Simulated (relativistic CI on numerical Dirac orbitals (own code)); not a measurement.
# At XXVI (At²⁵⁺): levels and lines, part 2 of 2

Aim: the low levels of At²⁵⁺, their labels and the strongest lines; runs with one setting changed show what the result hangs on.

Calculated with an in-house relativistic CI code, version 2; Dirac-Coulomb-Breit CI, KLI orbitals optimised for each configuration. The steps go on from the part before.

### 3 Without configuration mixing

Settings, as recorded:

```ini
atom At  Z=85  charge=25  electrons=60
nucleus A=210  rms_radius_fm=5.5391
hamiltonian dirac-coulomb  breit=on  qed=on  c_scale=1
orbitals kli  potential=per-configuration
slater_scale 1
correlation none
mixing off
configurations
  [Kr] 4d10 4f14
  [Kr] 4d10 4f13 5s
  [Kr] 4d10 4f12 5s2
  [Kr] 4d10 4f13 5p
  [Kr] 4d10 4f12 5s 5p
  [Kr] 4d10 4f12 5p2
  [Kr] 4d10 4f12 5s 5d
  [Kr] 4d10 4f13 5d
  [Kr] 4d10 4f12 5p 5d
  [Kr] 4d9 4f13 5s2
  [Kr] 4d9 4f14 5s
  [Kr] 4d10 4f13 5f
  [Kr] 4d10 4f13 6s
  [Kr] 4d9 4f13 5s 5p
  [Kr] 4d10 4f12 5d2
  [Kr] 4d10 4f13 6p
  [Kr] 4d9 4f14 5p
  [Kr] 4d9 4f13 5p2
  [Kr] 4d10 4f13 5g
  [Kr] 4d9 4f13 5s 5d
  [Kr] 4d10 4f13 6d
  [Kr] 4d10 4f13 6f
  [Kr] 4d9 4f13 5p 5d
  [Ar] 3d10 4s2 4p5 4d10 4f13 5s2
  [Kr] 4d10 4f13 7s
  [Kr] 4d8 4f14 5s2
  [Kr] 4d9 4f14 5d
  [Kr] 4d10 4f13 7p
  [Ar] 3d10 4s2 4p5 4d10 4f13 5s 5p
  [Kr] 4d8 4f14 5s 5p
  [Kr] 4d9 4f13 5d2
  [Ar] 3d10 4s2 4p5 4d10 4f14 5s
  [Ar] 3d10 4s2 4p5 4d10 4f13 5p2
  [Kr] 4d9 4f14 5f
  [Kr] 4d8 4f14 5p2
  [Kr] 4d9 4f14 6s
end
```

Results of the run:

```text
status: converged
levels [i, E_cm, J2, conf, term, w_term, w_jj]:
  - [0, 0, 0, "4p6 4d10 4f14", "1S", 1, 1]
  - [1, 596872.38, 8, "4p6 4d10 4f13 5s", "3F*", 1, 1]
  - [2, 602973.76, 6, "4p6 4d10 4f13 5s", "3F*", 0.5368, 0.9883]
  - [3, 650428.13, 4, "4p6 4d10 4f13 5s", "3F*", 1, 1]
  - [4, 655822.98, 6, "4p6 4d10 4f13 5s", "1F*", 0.5368, 0.9883]
  - [5, 1037740.1, 6, "4p6 4d10 4f13 5p", "3D", 0.5953, 0.9973]
  - [6, 1041693.4, 8, "4p6 4d10 4f13 5p", "3G", 0.4382, 0.9991]
  - [7, 1091482.2, 6, "4p6 4d10 4f13 5p", "3G", 0.7635, 0.9988]
  - [8, 1100822.8, 4, "4p6 4d10 4f13 5p", "3F", 0.4118, 0.998]
  - [9, 1257065.6, 12, "4p6 4d10 4f12 5s2", "3H", 0.9714, 0.9534]
  - [10, 1269614.1, 8, "4p6 4d10 4f12 5s2", "3F", 0.6007, 0.9987]
  - [11, 1305179.6, 4, "4p6 4d10 4f12 5s2", "1D", 0.477, 0.8755]
  - "... 388 more rows left out ..."
n_levels_all: 5034
total_energy [Ha]: -22600.388744
configurations [conf, odd, states, E_av_cm, breit_Ha, qed_Ha, corr_Ha]:
  - ["4p6 4d10 4f14", 0, 1, 0, 27.94, 19.47, "-"]
  - ["4p6 4d10 4f13 5s", 1, 28, 622699, 27.97, 19.49, "-"]
  - ["4p6 4d10 4f12 5s2", 0, 91, 1.32736e+06, 27.99, 19.52, "-"]
  - ["4p6 4d10 4f13 5p", 0, 84, 1.29672e+06, 27.97, 19.47, "-"]
  - ["4p6 4d10 4f12 5s 5p", 1, 1092, 1.97686e+06, 27.99, 19.5, "-"]
  - ["4p6 4d10 4f12 5p2", 0, 1365, 2.67681e+06, 27.99, 19.48, "-"]
  - ["4p6 4d10 4f12 5s 5d", 0, 1820, 2.85051e+06, 27.97, 19.5, "-"]
  - ["4p6 4d10 4f13 5d", 1, 140, 2.1473e+06, 27.95, 19.47, "-"]
  - ["4p6 4d10 4f12 5p 5d", 1, 5460, 3.52964e+06, 27.98, 19.48, "-"]
  - ["4p6 4d9 4f13 5s2", 1, 140, 3.83459e+06, 27.96, 19.52, "-"]
  - ["4p6 4d9 4f14 5s", 0, 20, 3.14263e+06, 27.93, 19.49, "-"]
  - ["4p6 4d10 4f13 5f", 0, 196, 3.01721e+06, 27.94, 19.47, "-"]
  - ["4p6 4d10 4f13 6s", 1, 28, 3.13089e+06, 27.95, 19.48, "-"]
  - ["4p6 4d9 4f13 5s 5p", 0, 1680, 4.48406e+06, 27.96, 19.5, "-"]
  - "... 22 more rows left out ..."
```

It took 11 s on 1 thread, shared host.

Shifts of the excitation energies against the main run, counted from its lowest level (eV):

```tsv
level	main run	shift
4f13 5s 3F°4	74.04	-0.04
4f13 5s [4f7/2^7 5s] J=3°	74.78	-0.02
4f13 5s 3F°2	80.65	-0.01
4f13 5s [4f5/2^5 4f7/2^8 5s] J=3°	81.36	-0.05
4f13 5p [4f7/2^7 5p1/2] J=3	128.63	+0.03
4f13 5p [4f7/2^7 5p1/2] J=4	129.24	-0.09
4f13 5p [4f5/2^5 4f7/2^8 5p1/2] J=3	135.43	-0.10
4f13 5p [4f5/2^5 4f7/2^8 5p1/2] J=2	136.49	-0.01
4f12 5s2 3H6	154.59	+1.27
4f12 5s2 [4f7/2^6] J=4	155.95	+1.46
4f12 5s2 [4f7/2^6] J=2	160.18	+1.65
4f12 5s2 3H5	160.83	+1.26
```

### 4 Non-relativistic limit (c × 1000)

Settings: those of step 3 with these lines changed.

```diff
@@ -2,3 +2,3 @@
 nucleus A=210  rms_radius_fm=5.5391
-hamiltonian dirac-coulomb  breit=on  qed=on  c_scale=1
+hamiltonian dirac-coulomb  breit=off  qed=off  c_scale=1000
 orbitals kli  potential=per-configuration
@@ -6,3 +6,3 @@
 correlation none
-mixing off
+mixing on
 configurations
```

Results of the run:

```text
status: converged
levels [i, E_cm, J2, conf, term, w_term, w_jj]:
  - [0, 0, 0, "4p6 4d10 4f14", "1S", 0.9995, 0.9995]
  - [1, 1228863.1, 8, "4p6 4d10 4f13 5s", "3F*", 0.9988, 0.9988]
  - [2, 1228863.1, 6, "4p6 4d10 4f13 5s", "3F*", 0.9988, 0.5707]
  - [3, 1228863.1, 4, "4p6 4d10 4f13 5s", "3F*", 0.9988, 0.9988]
  - [4, 1237846.5, 6, "4p6 4d10 4f13 5s", "1F*", 0.9991, 0.5709]
  - [5, 1588751.1, 6, "4p6 4d10 4f13 5p", "3D", 0.9984, 0.5434]
  - [6, 1588751.2, 4, "4p6 4d10 4f13 5p", "3D", 0.9984, 0.3962]
  - [7, 1588751.3, 2, "4p6 4d10 4f13 5p", "3D", 0.9984, 0.9984]
  - [8, 1599179.7, 6, "4p6 4d10 4f13 5p", "3G", 0.9992, 0.7341]
  - [9, 1599179.7, 8, "4p6 4d10 4f13 5p", "3G", 0.9992, 0.5353]
  - [10, 1599179.8, 10, "4p6 4d10 4f13 5p", "3G", 0.9992, 0.9992]
  - [11, 1607327.5, 8, "4p6 4d10 4f13 5p", "1G", 0.9991, 0.4282]
  - [12, 1610324.4, 4, "4p6 4d10 4f13 5p", "1D", 0.9987, 0.5707]
  - [13, 1626182.3, 8, "4p6 4d10 4f13 5p", "3F", 0.9994, 0.7139]
  - [14, 1626182.4, 6, "4p6 4d10 4f13 5p", "3F", 0.9994, 0.4954]
  - [15, 1626182.4, 4, "4p6 4d10 4f13 5p", "3F", 0.9994, 0.5076]
  - "... 384 more rows left out ..."
n_levels_all: 5034
total_energy [Ha]: -21012.405953
configurations [conf, odd, states, E_av_cm, breit_Ha, qed_Ha, corr_Ha]:
  - ["4p6 4d10 4f14", 0, 1, 2575.02, 0, 0, "-"]
  - ["4p6 4d10 4f13 5s", 1, 28, 1.23386e+06, 0, 0, "-"]
  - ["4p6 4d10 4f12 5s2", 0, 91, 2.5657e+06, 0, 0, "-"]
  - ["4p6 4d10 4f13 5p", 0, 84, 1.61035e+06, 0, 0, "-"]
  - ["4p6 4d10 4f12 5s 5p", 1, 1092, 2.91511e+06, 0, 0, "-"]
  - ["4p6 4d10 4f12 5p2", 0, 1365, 3.3125e+06, 0, 0, "-"]
  - ["4p6 4d10 4f12 5s 5d", 0, 1820, 3.60317e+06, 0, 0, "-"]
  - ["4p6 4d10 4f13 5d", 1, 140, 2.27817e+06, 0, 0, "-"]
  - ["4p6 4d10 4f12 5p 5d", 1, 5460, 3.97969e+06, 0, 0, "-"]
  - ["4p6 4d9 4f13 5s2", 1, 140, 4.94577e+06, 0, 0, "-"]
  - ["4p6 4d9 4f14 5s", 0, 20, 3.62907e+06, 0, 0, "-"]
  - ["4p6 4d10 4f13 5f", 0, 196, 3.11143e+06, 0, 0, "-"]
  - ["4p6 4d10 4f13 6s", 1, 28, 3.47088e+06, 0, 0, "-"]
  - ["4p6 4d9 4f13 5s 5p", 0, 1680, 5.29523e+06, 0, 0, "-"]
  - "... 22 more rows left out ..."
```

Run time: 5.8 s. Hardware: 1 thread, shared host.

Shifts of the excitation energies against the main run, counted from its lowest level (eV): (levels that can't be paired are left out)

```tsv
level	main run	shift
4f13 5s 3F°4	74.04	+78.32
4f13 5s [4f7/2^7 5s] J=3°	74.78	+77.58
4f13 5s 3F°2	80.65	+71.71
4f13 5s [4f5/2^5 4f7/2^8 5s] J=3°	81.36	+72.11
4f13 5p [4f7/2^7 5p1/2] J=3	128.63	+68.35
4f13 5p [4f7/2^7 5p1/2] J=4	129.24	+69.03
4f13 5p [4f5/2^5 4f7/2^8 5p1/2] J=3	135.43	+62.85
4f12 5s2 3H6	154.59	+157.82
```

### 5 What each setting moved

This closing draws on all 2 parts.

| run | time | mean size of shift, levels followed (cm⁻¹) | lowest level | ionisation energy (eV) |
| --- | --- | --- | --- | --- |
| main run | 11 s | 0 | 4f14 1S0 | 839.98 |
| without configuration mixing | 11 s | 4018 | 4f14 1S0 | - |
| non-relativistic limit (c × 1000) | 5.8 s | 663155 | 4f14 1S0 | - |

The tabulated theoretical ionisation energy (NIST) is 790 eV.

### 6 Summary of results

| quantity | value |
| --- | --- |
| lowest level | 4f14 1S0 |
| first excitation | 4f13 5s 3F°4, 597180 cm⁻¹ |
| lowest level of the other parity | 4f13 5s 3F°4, 597180 cm⁻¹ |
| levels in the model | 5034 |
| fastest E1 line (by rate) to the lowest level among the lowest 400 of 5034 levels | 4.601 nm, from 4f13 5d 1P°1 |
| ionisation energy | 839.98 eV |
| ionisation energy, tabulated theoretical (NIST) | 790 eV |

What this shows: The lowest level is 4f14 1S0, 100 % pure in LS and 100 % in jj coupling; over the low levels the means are 71 and 98 %, so jj coupling describes them better. The ionisation energy from the two ground configurations alone is 6.3 % above the tabulated theoretical value. Of the changes tried, the run «non-relativistic limit (c × 1000)» moves the low levels most, by 663155 cm⁻¹ on average. Lifetimes count radiative decay inside the model alone.
